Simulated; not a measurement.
Runs of the program on GdO. Symmetry: F-43m, No. 216, cubic system. Conventional cell: a = 5.400 Å, b = 5.400 Å, c = 5.400 Å, α = 90.00°, β = 90.00°, γ = 90.00°. Gd (site symmetry -43m) has 4 O at 2.34 Å as nearest neighbours. O (site symmetry -43m) has 4 Gd at 2.34 Å as nearest neighbours.

```csv
task,level,potentials or basis,spin,k mesh,cutoff (eV),basis error allowed,pressure (GPa),moment (μB),V0 of scaled cells (Å³/atom),B0 (GPa)
band structure,PBEsol,"all-electron LAPW, scalar-relativistic","collinear, ferromagnetic start",9 × 9 × 9,328,0.001 eV/atom,-4.5,7.50,-,-
band structure,PBEsol,"all-electron LAPW, inner shells corrected to Dirac's equation","collinear, ferromagnetic start",9 × 9 × 9,328,0.001 eV/atom,-4.5,7.50,-,-
equation of state,PBEsol,"all-electron LAPW, scalar-relativistic","collinear, ferromagnetic start",9 × 9 × 9,-,0.001 eV/atom,-,-,18.75,103
equation of state,PBEsol,"all-electron LAPW, scalar-relativistic","collinear, ferromagnetic start",9 × 9 × 9,-,0.0005 eV/atom,-,-,18.75,103
single point,PBE,"all-electron LAPW, scalar-relativistic","collinear, ferromagnetic start",9 × 9 × 9,328,0.001 eV/atom,(a),7.54,-,-
equation of state,PBE,"all-electron LAPW, scalar-relativistic","collinear, ferromagnetic start",9 × 9 × 9,-,0.0005 eV/atom,-,-,(c),95
band structure,LDA,"all-electron LAPW, scalar-relativistic","collinear, ferromagnetic start",9 × 9 × 9,328,0.001 eV/atom,(d),(b),-,-
band structure,PBEsol,"all-electron LAPW, non-relativistic","collinear, ferromagnetic start",9 × 9 × 9,326,0.001 eV/atom,1.9,6.02,-,-
band structure,PBEsol,all-electron PAW datasets made for the crystal,"collinear, ferromagnetic start",9 × 9 × 9,340,-,-4.5,7.50,-,-
band structure,PBEsol,"all-electron LAPW, scalar-relativistic","collinear, ferromagnetic start",7 × 7 × 7,328,0.001 eV/atom,-4.4,7.48,-,-
band structure,PBEsol,"all-electron LAPW, relativistic spinors","non-collinear, ferromagnetic start, SOC",7 × 7 × 7,328,0.001 eV/atom,-4.5,7.44,-,-
```

Alike in all rows: cell as given; smearing fermi-dirac 0.05 eV.

Task: Fill in the values left out.

Result: (a) -0.6; (b) 6.99; (c) 19.55; (d) -7.7.

Caveats: without U or exact exchange the f levels are misplaced, which can close gaps and shift moments and volumes; an open f shell can end in a state above the lowest (some runs); a cell with one magnetic atom can't hold antiferromagnetic order, which such compounds often take (some runs); the k mesh is thin for a metal, which can move the energy by tens of meV per atom (some runs); relativity is left out, which matters for the heavier elements (some runs); the magnetic state may not be the lowest (some runs).

Not every run made on this cell is shown here.

Wall time of the runs with 2 atoms in the input: PBE single point, 30 s; PBEsol band structure (5 runs), 29 to 42 s each; LDA band structure, 55 s; PBE equation of state, 3.1 min; PBEsol band structure with spin-orbit coupling, 4.5 min; PBEsol equation of state (2 runs), 4.8 to 5.1 min each. They ran on 2 threads of various Arm Neoverse and Intel Xeon processors. The times give a sense of scale, and aren't a controlled comparison. The hosts were shared, and the program was a development build.
